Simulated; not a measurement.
# K2RbSrBr5: one candidate of a structure search, part 3 of 3

Where does this trial cell of K2RbSrBr5 go when cell and atoms are let free?

DFT PBE, scalar-relativistic, plane waves, PAW. The steps go on from the part before.

## (4) Relaxation on the finer mesh

The end of the coarse run is made exact in the group found at a tolerance of 0.06 Å and reduced to its primitive cell.

input.yaml

```yaml
crystal:
  lattice:
    - [5.9670213824, 0.0, 0.0]
    - [0.0, 5.9670213824, 0.0]
    - [0.0, 0.0, 9.6284045906]
  atoms:
    - { symbol: K, position: [0.0, 0.0, 0.1886488487] }
    - { symbol: K, position: [0.0, 0.0, 0.8113511513] }
    - { symbol: Rb, position: [0.5, 0.5, 0.0] }
    - { symbol: Sr, position: [0.5, 0.5, 0.5] }
    - { symbol: Br, position: [0.0, 0.5, 0.2411793096] }
    - { symbol: Br, position: [0.0, 0.5, 0.7588206904] }
    - { symbol: Br, position: [0.5, 0.0, 0.2411793096] }
    - { symbol: Br, position: [0.5, 0.0, 0.7588206904] }
    - { symbol: Br, position: [0.0, 0.0, 0.5] }
basis:
  ecutwfc: 420
kpoints:
  mp_grid: { grid: [6, 6, 4] }
hamiltonian:
  xc: pbe
scf:
  occupations: { method: gaussian, width: 0.02 }
output:
  forces: true
  stress: true
  eigenvalues: true
relax:
  adjacent_minimum: "off"
  f_tol: 0.01
  max_steps: 80
  cell: { stress_tol: 0.05 }
```

On the command line:

```
> dft run input.yaml --threads 1 --pin off --max-ram 2560MiB --backend cpu --events-out ev --progress --plain --runs-dir out
```

The program printed:

```text
Warning: RAYON_NUM_THREADS=1 ignored (pool sized by the plan → 1); use --threads N
Engine: dft, x86_64-unknown-linux-gnu
Pseudopotentials: kind: paw
Pseudopotential: K, paw, valence charge 9, recommended cutoff 420 eV (normal), K.paw
Pseudopotential: Rb, paw, valence charge 9, recommended cutoff 420 eV (normal), Rb.paw
Pseudopotential: Sr, paw, valence charge 10, recommended cutoff 420 eV (normal), Sr.paw
Pseudopotential: Br, paw, valence charge 7, recommended cutoff 420 eV (normal), Br.paw
Functional definition: PBE
  parameter kappa = 0.804
  parameter beta = 0.06672455060314922
  exchange = pbe_x(kappa = kappa, mu = beta*pi^2/3)
  correlation = pbe_c(beta = beta)
Crystal: 9 atoms, lattice volume = 342.823 Å³
Basis set: ecut = 420 eV, 6689 PW (Γ), exchange–correlation on 80×80×144 points (8 copies of the dense FFT grid, shifted against one another)
Bands: 45, of which v1, the nominal top of the filled ones, is band 36 counted from 1 (35 counted from 0)
Symmetry: 16 space group operations
Space group: P4/mmm (ITA 123), of the structure as read, at distance tolerance 7.0e-5 Å
k-points: 30 of 144
Non-local potential: K, projectors of the file, l = 0: 3, l = 1: 2, l = 2: 2
Non-local potential: Rb, projectors of the file, l = 0: 3, l = 1: 2, l = 2: 2
Non-local potential: Sr, projectors of the file, l = 0: 3, l = 1: 2, l = 2: 2
Non-local potential: Br, projectors of the file, l = 0: 2, l = 1: 2, l = 2: 2
PAW form: soft (Blöchl's): semilocal exchange-correlation on the pseudo side does not see the compensation charge
PAW one-centre angular grid: K, 110 points (default); XC on 64 Gauss nodes
PAW one-centre angular grid: Rb, 110 points (default); XC on 64 Gauss nodes
PAW one-centre angular grid: Sr, 110 points (default); XC on 64 Gauss nodes
PAW one-centre angular grid: Br, 110 points (default); XC on 64 Gauss nodes
Initial density: superposition of atomic densities (neutral atoms: chi_scale 0, normalization atom), corrected by the library's trained network
Initial wavefunctions: pseudopotential atomic-orbital guess
Functional: x = pbe(κ = 0.804, μ = 0.2195149727645171), c = pbe(β = 0.06672455060314922)
SCF iter   1: F=—  HF=-23816.902601 eV  |F-HF|=—  |Δ(HF+E_count)|=         —  Δρ=8.10e-4  dr2=1.18e-2  ethr=1.77e-3  ⟨swp⟩=12.3  Hψ=7367  notcnv=0  defer=2
preconditioner: auto → Resta (q_TF=auto, 2.103 Å⁻¹)  ε∞=3.0  [insulator: Δε(μ)=2.384 eV  Ē_g=10.815 eV  σ=0.020 eV  W_gap=1.00  n_scr=46 (ndim 8)  ℏωp=15.3 eV  f_vac=0.045  D(μ)=0.00/eV (n_scr^D=0)  ε∞_Penn≈3.0]
SCF iter   2: F=—  HF=-23816.903393 eV  |F-HF|=—  |Δ(HF+E_count)|=   7.92e-4  Δρ=3.99e-4  dr2=2.36e-3  ethr=1.64e-5  ⟨swp⟩=3.4  Hψ=3259  notcnv=0  defer=50
SCF iter   3: F=—  HF=-23816.903195 eV  |F-HF|=—  |Δ(HF+E_count)|=   1.98e-4  Δρ=1.68e-4  dr2=3.62e-4  ethr=3.28e-6  ⟨swp⟩=2.2  Hψ=2305  notcnv=0  defer=50
SCF iter   4: F=—  HF=-23816.903232 eV  |F-HF|=—  |Δ(HF+E_count)|=   3.65e-5  Δρ=5.28e-5  dr2=1.38e-5  ethr=5.03e-7  ⟨swp⟩=2.3  Hψ=2402  notcnv=0  defer=50
SCF iter   5: F=—  HF=-23816.903131 eV  |F-HF|=—  |Δ(HF+E_count)|=   1.01e-4  Δρ=1.36e-5  dr2=9.25e-7  ethr=1.92e-8  ⟨swp⟩=2.0  Hψ=2350  notcnv=0  defer=50
SCF iter   6: F=-23816.903132 eV  HF=-23816.903132 eV  |F-HF|=5.51e-8  |Δ(HF+E_count)|=   8.35e-7  Δρ=3.70e-6  dr2=6.03e-8  ethr=1.39e-10  ⟨swp⟩=13.5  Hψ=7636  notcnv=0
SCF 1 converged in 6 iterations: F = -23816.903132 eV  dr2 = 6.03e-8
relax step   1: F+E_penalty+E_count = -23816.90313191 eV  Δ(F+E_penalty+E_count) = +0.000e0 eV  max|allowed force component| = 2.812e-2 eV/Å  Δτ_max = 0.0000 Å  P = -0.087 GPa  Ω = 342.823 Å³  (6 SCF iters, dr2 threshold 1.00e-7 eV, accepted)
Crystal: 9 atoms, lattice volume = 341.616 Å³
Basis set: ecut = 420 eV, 6649 PW (Γ), exchange–correlation on 80×80×144 points (8 copies of the dense FFT grid, shifted against one another)
Initial density: handed on by an earlier stage of this run
Initial wavefunctions: those handed on with the density
iter 1 solved again at ethr=1.01e-6 eV; its pass at ethr=3.10e-3 eV (dr2=7.28e-4 eV) is discarded
SCF iter   1: F=—  HF=-23816.905896 eV  |F-HF|=—  |Δ(HF+E_count)|=         —  Δρ=3.31e-4  dr2=7.70e-4  ethr=1.01e-6  ⟨swp⟩=3.0  Hψ=7181  notcnv=0
preconditioner: auto → Resta (q_TF=auto, 2.105 Å⁻¹)  ε∞=3.0  [insulator: Δε(μ)=2.288 eV  Ē_g=10.809 eV  σ=0.020 eV  W_gap=1.00  n_scr=46 (ndim 8)  ℏωp=15.3 eV  f_vac=0.045  D(μ)=0.00/eV (n_scr^D=0)  ε∞_Penn≈3.0]
SCF iter   2: F=—  HF=-23816.905698 eV  |F-HF|=—  |Δ(HF+E_count)|=   1.98e-4  Δρ=1.28e-4  dr2=8.81e-5  ethr=1.01e-6  ⟨swp⟩=2.0  Hψ=1980  notcnv=0
SCF iter   3: F=—  HF=-23816.905583 eV  |F-HF|=—  |Δ(HF+E_count)|=   1.15e-4  Δρ=4.36e-5  dr2=1.13e-5  ethr=1.22e-7  ⟨swp⟩=2.0  Hψ=2012  notcnv=0
SCF iter   4: F=—  HF=-23816.905583 eV  |F-HF|=—  |Δ(HF+E_count)|=   3.55e-7  Δρ=7.20e-6  dr2=2.39e-7  ethr=1.57e-8  ⟨swp⟩=2.0  Hψ=2082  notcnv=0
SCF iter   5: F=-23816.905583 eV  HF=-23816.905583 eV  |F-HF|=1.21e-8  |Δ(HF+E_count)|=   1.33e-7  Δρ=2.36e-6  dr2=2.88e-8  ethr=1.84e-10  ⟨swp⟩=7.8  Hψ=6550  notcnv=0
SCF 2 converged in 5 iterations: F = -23816.905583 eV  dr2 = 2.88e-8
relax step   2: F+E_penalty+E_count = -23816.90558289 eV  Δ(F+E_penalty+E_count) = -2.451e-3 eV  max|allowed force component| = 1.513e-2 eV/Å  Δτ_max = 0.0122 Å  P = -0.061 GPa  Ω = 341.616 Å³  energy of the carried Pulay correction = +3.809e-5 eV  (5 SCF iters, dr2 threshold 1.32e-7 eV, accepted)
Crystal: 9 atoms, lattice volume = 339.162 Å³
Basis set: ecut = 420 eV, 6599 PW (Γ), exchange–correlation on 80×80×144 points (8 copies of the dense FFT grid, shifted against one another)
iter 1 solved again at ethr=4.88e-6 eV; its pass at ethr=3.10e-3 eV (dr2=3.52e-3 eV) is discarded
SCF iter   1: F=—  HF=-23816.908479 eV  |F-HF|=—  |Δ(HF+E_count)|=         —  Δρ=7.15e-4  dr2=4.08e-3  ethr=4.88e-6  ⟨swp⟩=3.0  Hψ=7395  notcnv=0
preconditioner: auto → Resta (q_TF=auto, 2.107 Å⁻¹)  ε∞=3.0  [insulator: Δε(μ)=2.251 eV  Ē_g=10.838 eV  σ=0.020 eV  W_gap=1.00  n_scr=50 (ndim 8)  ℏωp=15.4 eV  f_vac=0.043  D(μ)=0.00/eV (n_scr^D=0)  ε∞_Penn≈3.0]
SCF iter   2: F=—  HF=-23816.907365 eV  |F-HF|=—  |Δ(HF+E_count)|=   1.11e-3  Δρ=2.44e-4  dr2=4.15e-4  ethr=4.88e-6  ⟨swp⟩=2.0  Hψ=2018  notcnv=0
SCF iter   3: F=—  HF=-23816.907264 eV  |F-HF|=—  |Δ(HF+E_count)|=   1.01e-4  Δρ=9.02e-5  dr2=4.45e-5  ethr=5.77e-7  ⟨swp⟩=2.0  Hψ=2031  notcnv=0
SCF iter   4: F=—  HF=-23816.907160 eV  |F-HF|=—  |Δ(HF+E_count)|=   1.04e-4  Δρ=1.40e-5  dr2=9.93e-7  ethr=6.19e-8  ⟨swp⟩=2.0  Hψ=2253  notcnv=0
SCF iter   5: F=—  HF=-23816.907161 eV  |F-HF|=—  |Δ(HF+E_count)|=   6.47e-7  Δρ=3.66e-6  dr2=7.96e-8  ethr=1.38e-9  ⟨swp⟩=2.1  Hψ=2070  notcnv=0
SCF iter   6: F=-23816.907161 eV  HF=-23816.907161 eV  |F-HF|=1.48e-9  |Δ(HF+E_count)|=   3.78e-8  Δρ=9.13e-7  dr2=4.64e-9  ethr=7.32e-11  ⟨swp⟩=7.6  Hψ=6387  notcnv=0
SCF 3 converged in 6 iterations: F = -23816.907161 eV  dr2 = 4.64e-9
relax step   3: F+E_penalty+E_count = -23816.90716073 eV  Δ(F+E_penalty+E_count) = -1.578e-3 eV  max|allowed force component| = 2.694e-3 eV/Å  Δτ_max = 0.0152 Å  P = -0.015 GPa  Ω = 339.162 Å³  energy of the carried Pulay correction = +1.159e-4 eV  (6 SCF iters, dr2 threshold 5.27e-8 eV, accepted)
Basis set: ecut = 420 eV, 6599 PW (Γ), exchange–correlation on 80×80×128 points (8 copies of the dense FFT grid, shifted against one another)
Initial wavefunctions: pseudopotential atomic-orbital guess (no wavefunctions were taken with the density)
iter 1 solved again at ethr=1.30e-7 eV; its pass at ethr=3.10e-3 eV (dr2=9.38e-5 eV) is discarded
SCF iter   1: F=—  HF=-23816.907280 eV  |F-HF|=—  |Δ(HF+E_count)|=         —  Δρ=5.94e-6  dr2=2.98e-8  ethr=1.30e-7  ⟨swp⟩=4.9  Hψ=12565  notcnv=0
eigensolver tolerance schedule: the retry pair's looser diagonalisation over-reported the residual by 3143.67 of it (diagonalisation noise at 0.15 of the residual, at the tolerance the schedule requests for it); recorded, not acted on — ethr = c·dr2/N_el stays at c = 1.0e-1
preconditioner: auto → Resta (q_TF=auto, 2.107 Å⁻¹)  ε∞=3.0  [insulator: Δε(μ)=2.271 eV  Ē_g=10.850 eV  σ=0.020 eV  W_gap=1.00  n_scr=50 (ndim 8)  ℏωp=15.4 eV  f_vac=0.044  D(μ)=0.00/eV (n_scr^D=0)  ε∞_Penn≈3.0]
SCF iter   2: F=—  HF=-23816.907037 eV  |F-HF|=—  |Δ(HF+E_count)|=   2.43e-4  Δρ=3.11e-6  dr2=8.34e-9  ethr=4.14e-11  ⟨swp⟩=3.6  Hψ=3697  notcnv=0
SCF iter   3: F=—  HF=-23816.907037 eV  |F-HF|=—  |Δ(HF+E_count)|=   2.23e-8  Δρ=1.67e-6  dr2=2.39e-9  ethr=1.16e-11  ⟨swp⟩=2.0  Hψ=2100  notcnv=0
SCF iter   4: F=-23816.907037 eV  HF=-23816.907037 eV  |F-HF|=4.73e-11  |Δ(HF+E_count)|=   1.02e-8  Δρ=1.10e-7  dr2=8.30e-11  ethr=1.00e-12  ⟨swp⟩=5.8  Hψ=7062  notcnv=0
SCF 4 converged in 4 iterations: F = -23816.907037 eV  dr2 = 8.30e-11
relax step   4: F+E_penalty+E_count = -23816.90703663 eV  Δ(F+E_penalty+E_count) = +1.241e-4 eV  max|allowed force component| = 2.699e-3 eV/Å  Δτ_max = 0.0000 Å  P = -0.015 GPa  Ω = 339.162 Å³  stress off target by 1.78e-2 GPa  SCF on the basis re-selected at this cell (its energy is not comparable with the rows above)  (4 SCF iters)
basis re-selected at this cell: Δ(F+E_penalty+E_count) = +1.241e-4 eV, ΔP = +0.000 GPa vs the last step (what re-selecting the basis moved, of the pressure what is left beyond the Pulay correction that the steps carried, after the strain that the cell walked since its last selection, with what the two solves' SCF thresholds leave and, on support functions, any second-order correction that the steps lacked; it is no measure of the basis error at this ecutwfc). The dense FFT grid was sized anew with the basis: this SCF ran on 40×40×64 points, the steps before it on 40×40×72, so part of this shift can come from that change (see relax.cell in the input reference). This SCF's stress stands 1.78e-2 GPa from its target on what of the cell is left free (relax.cell.stress_tol is 5.00e-2 GPa) and its largest allowed force component is 2.70e-3 eV/Å (relax.f_tol is 1.00e-2 eV/Å): within both
SCF converged after 4 iterations
Free energy (F): -23816.907037 eV
Harris-Foulkes:  -23816.907037 eV  (|F-HF|=4.73e-11)
Internal energy: -23816.907037 eV  (E = F + TS)
E sigma→0 (E₀):  -23816.907037 eV
Fermi energy:    3.623061 eV
--- Per-component energies (eV) ---
  E_band       = -543.326669
  E_kinetic    = 1611.371115
  E_local      = -3737.664756  (includes V_loc(G=0)·N_el)
  E_nonlocal   = 751.022963
  E_hartree    = 1086.845452
  E_xc         = -1898.217553
  E_vxc        = -1148.275180  (∫ρ·V_xc dr)
  E_paw        = -18109.448351  (= ΣΔE_a)
  E_vpaw       = -193.471577  (= ΣTr[D̂ρ^β])
  E_aug_tail   = -0.000010  (compensation charges beyond the density's cutoff)
  E_ewald      = -3520.815896
  E_smearing   = -0.000000  (= −TS)
  E_closure    = -0.000000  (closes the sum)
  Σ components = -23816.907037   (vs F -23816.907037, Δ=0.00e0)
--- Forces (eV/Å), atoms counted from 1 ---
  atom   1  K      0.00000000     0.00000000     0.00053869
  atom   2  K     -0.00000000    -0.00000000    -0.00053869
  atom   3  Rb     0.00000000     0.00000000     0.00000000
  atom   4  Sr     0.00000000    -0.00000000     0.00000000
  atom   5  Br     0.00000000     0.00000000    -0.00269944
  atom   6  Br    -0.00000000    -0.00000000     0.00269944
  atom   7  Br    -0.00000000     0.00000000    -0.00269944
  atom   8  Br     0.00000000    -0.00000000     0.00269944
  atom   9  Br     0.00000000    -0.00000000     0.00000000
  max |Σ_I F_I| component: 1.39e-17 eV/Å
--- Stress (GPa, compression-positive) ---
       -0.017771       0.000000       0.000000
        0.000000      -0.017771       0.000000
        0.000000       0.000000      -0.008653
  P = ⅓ Tr σ = -0.0147 GPa (-0.147 kbar)
--- Band table (eV; the first three rows and the last of 30) ---
  k-point 0: bands = ["-33.9190", "-26.0124", "-25.9895", "-23.7565", "-15.8165", "-15.7606", "-15.7606", "-10.8213", "-10.7573", "-10.6129", "-10.5873", "-10.1122", "-9.5926", "-9.5926", "-9.5603", "-9.5603", "-9.4966", "-9.2595", "-7.8461", "-7.8461", "-7.8098", "0.5043", "0.6188", "0.6188", "0.6980", "0.6980", "0.9178", "1.0230", "1.4841", "1.4841", "1.5023", "1.6516", "1.6516", "2.2359", "2.4017", "2.4017", "4.7587", "5.9767", "6.4876", "6.5889", "6.9333", "6.9333", "7.0864", "7.2706", "8.1781"]
  k-point 1: bands = ["-33.9190", "-26.0123", "-25.9895", "-23.7565", "-15.8165", "-15.7606", "-15.7606", "-10.8176", "-10.7598", "-10.6095", "-10.5907", "-10.0752", "-9.6217", "-9.5923", "-9.5923", "-9.5606", "-9.5606", "-9.1707", "-7.8461", "-7.8461", "-7.8099", "0.5699", "0.6046", "0.6046", "0.7173", "0.7173", "0.9699", "0.9921", "1.4054", "1.4796", "1.4796", "1.6442", "1.6442", "2.1327", "2.4119", "2.4119", "5.0013", "6.1011", "6.4997", "6.6121", "6.6881", "6.9109", "6.9109", "7.2832", "8.0609"]
  k-point 2: bands = ["-33.9190", "-26.0122", "-25.9896", "-23.7565", "-15.8165", "-15.7606", "-15.7606", "-10.8136", "-10.7626", "-10.6037", "-10.5966", "-10.0222", "-9.7312", "-9.5920", "-9.5920", "-9.5609", "-9.5609", "-9.1135", "-7.8461", "-7.8461", "-7.8100", "0.5941", "0.5941", "0.6676", "0.7330", "0.7330", "0.8856", "1.1577", "1.2176", "1.4748", "1.4748", "1.6371", "1.6371", "2.0360", "2.4219", "2.4219", "5.3723", "6.0508", "6.3151", "6.5124", "6.7934", "6.8888", "6.8888", "7.2024", "7.9688"]
  k-point 29: bands = ["-33.9190", "-26.0115", "-25.9890", "-23.7562", "-15.8152", "-15.7627", "-15.7627", "-10.9155", "-10.9155", "-10.8895", "-10.8895", "-10.0919", "-9.7550", "-9.2603", "-9.2603", "-9.2376", "-9.2376", "-9.1121", "-7.8418", "-7.8329", "-7.8329", "0.1966", "0.2057", "0.2598", "0.5689", "0.7596", "0.7596", "1.0227", "1.0227", "1.3744", "1.3920", "1.6090", "1.6134", "2.2401", "2.4714", "2.4714", "6.2000", "6.5560", "6.5560", "6.6096", "6.7331", "7.0148", "7.0621", "7.8806", "8.4134"]
--- Relaxed structure (3 steps of the walk, 3 accepted, 1 SCFs on fresh bases) ---
  F+E_penalty+E_count = -23816.90703663 eV   max|allowed force component| = 2.699e-3 eV/Å   (the final SCF, on the basis selected at the relaxed cell)
  cell:  # Å, volume = 339.1623 Å³
    - [5.964182285259323, 2.4630099462783096e-34, 5.26596657785024e-33]
    - [2.4630099462783096e-34, 5.964182285259323, 2.622079338642117e-33]
    - [1.0550579339146784e-32, 4.230995520740833e-33, 9.53467114667867]
  atoms:
    - { symbol: K, position: [-2.286005789077446e-34, -3.2220201551182126e-37, 0.18730179764213642] }
    - { symbol: K, position: [-1.9329844503427315e-34, -3.2220201551184264e-37, 0.8126982023578636] }
    - { symbol: Rb, position: [0.5, 0.5, -8.552847072295026e-50] }
    - { symbol: Sr, position: [0.5, 0.5, 0.49999999999999994] }
    - { symbol: Br, position: [-3.0908629216302236e-35, 0.5, 0.24401901328017747] }
    - { symbol: Br, position: [2.1923220508715562e-34, 0.5, 0.7559809867198225] }
    - { symbol: Br, position: [0.5, -3.2220201551184264e-37, 0.24401901328017747] }
    - { symbol: Br, position: [0.5, -3.2220201551192817e-37, 0.7559809867198225] }
    - { symbol: Br, position: [-1.7225900364093143e-34, 4.342722817767775e-37, 0.49999999999999994] }
```

It took 33 s on 1 thread of AMD EPYC 9R45 (Zen 5), shared host; peak memory 0.78 GiB.

Step by step:

```csv
step,energy from step 1 (eV/cell),largest force component (eV/Å),pressure (GPa),volume (Å³)
1,0.0000,0.0281,-0.09,342.82
2,-0.0025,0.0151,-0.06,341.62
3,-0.0040,0.0027,-0.02,339.16
4,-0.0039,0.0027,-0.01,339.16
```

Step 1 is the start. Step 4 repeats the geometry before it on a plane-wave basis chosen anew for that cell, so its energy need not be comparable with the rows above.

|  | before | after | change |
| --- | --- | --- | --- |
| a (Å) | 5.967 | 5.964 | 0.0 % |
| b (Å) | 5.967 | 5.964 | 0.0 % |
| c (Å) | 9.628 | 9.535 | -1.0 % |
| volume (Å³/atom) | 38.09 | 37.68 | -1.1 % |
| shortest distance (Å) | 2.998 | 2.981 | -0.5 % |
| space group (0.01 Å) | P4/mmm | P4/mmm | same |

The run keeps the 16 symmetry operations of the start, so it could not have lowered the symmetry.

## (5) Variant: ecutrho_ratio 6, xc lda, dispersion d4, ecutwfc left out

input.yaml

```yaml
crystal:
  lattice:
    - [5.9641822853, 0.0, 0.0]
    - [0.0, 5.9641822853, 0.0]
    - [0.0, 0.0, 9.5346711467]
  atoms:
    - { symbol: K, position: [0.0, 0.0, 0.1873017976] }
    - { symbol: K, position: [0.0, 0.0, 0.8126982024] }
    - { symbol: Rb, position: [0.5, 0.5, 0.0] }
    - { symbol: Sr, position: [0.5, 0.5, 0.5] }
    - { symbol: Br, position: [0.0, 0.5, 0.2440190133] }
    - { symbol: Br, position: [0.0, 0.5, 0.7559809867] }
    - { symbol: Br, position: [0.5, 0.0, 0.2440190133] }
    - { symbol: Br, position: [0.5, 0.0, 0.7559809867] }
    - { symbol: Br, position: [0.0, 0.0, 0.5] }
basis:
  ecutrho_ratio: 6
kpoints:
  mp_grid: { grid: [6, 6, 4] }
hamiltonian:
  xc: lda
  dispersion: d4
scf:
  occupations: { method: gaussian, width: 0.02 }
output:
  forces: true
  eigenvalues: true
  stress: true
```

On the command line:

```
> dft run input.yaml --threads 1 --pin off --max-ram 2560MiB --backend cpu --events-out ev --progress --plain --runs-dir out
```

The program printed (excerpt; [...] marks lines left out):

```text
Warning: the engine holds no damping parameters fitted to this dispersion correction and functional, so the run takes those fitted to pbe (hamiltonian.dispersion, under Limitations)
Warning: RAYON_NUM_THREADS=1 ignored (pool sized by the plan → 1); use --threads N
[...]
[... 3 set-up lines as earlier in the session ...]
[...]
  atom   3  Rb     0.00000000    -0.00000000     0.00000000
  atom   4  Sr     0.00000000     0.00000000     0.00000000
  atom   5  Br     0.00000000     0.00000000     0.01285003
  atom   6  Br     0.00000000     0.00000000    -0.01285003
  atom   7  Br     0.00000000     0.00000000     0.01285003
  atom   8  Br     0.00000000     0.00000000    -0.01285003
[...]
--- Stress (GPa, compression-positive) ---
       -3.104123       0.000000       0.000000
        0.000000      -3.104123       0.000000
        0.000000       0.000000      -2.750044
  P = ⅓ Tr σ = -2.9861 GPa (-29.861 kbar)
--- Band table (eV; the first three rows and the last of 30) ---
[...]
```

Wall time 7.7 s (1 thread of AMD EPYC 9R45 (Zen 5), shared host); peak memory 0.77 GiB.

| run | ending | energy change | pressure (GPa) | gap (eV) | force (eV/Å) | cycles | time |
| --- | --- | --- | --- | --- | --- | --- | --- |
| step 4 | converged | - | 0.0 | 2.27 | 0.00 | - | 33 s |
| variant | converged | not comparable | -3.0 | 1.98 | 0.24 | 8 | 7.7 s |

After a change of functional the difference of the totals has no physical meaning; the pressure goes from 0.0 to -3.0 GPa, the gap on the mesh goes from 2.27 to 1.98 eV and the largest force goes from 0.00 to 0.24 eV/Å. The numerical grids and dispersion term changed too.

## (6) Outcome

What follows sums up all 3 parts. Changes of volume or cell count from the first structure of part 1.

| quantity | value |
| --- | --- |
| symmetry at the end (tolerance 0.02 Å) | space group P4/mmm (No. 123) |
| conventional cell | a = 5.964 Å, b = 5.964 Å, c = 9.535 Å, α = 90.00°, β = 90.00°, γ = 90.00° |
| volume | 37.68 Å³/atom |
| energy over the elements | -1.54 eV/atom |
| gap on the mesh | 2.27 eV |

**Reading.** The space group P4/mmm (No. 123) is kept, and the volume per atom grows by 15.5 % from the first guess. It lies below the elements, which doesn't yet make it stable: competing phases were not computed in this session. No finished test with a distortion of lower symmetry is shown, so the end may be a saddle point.
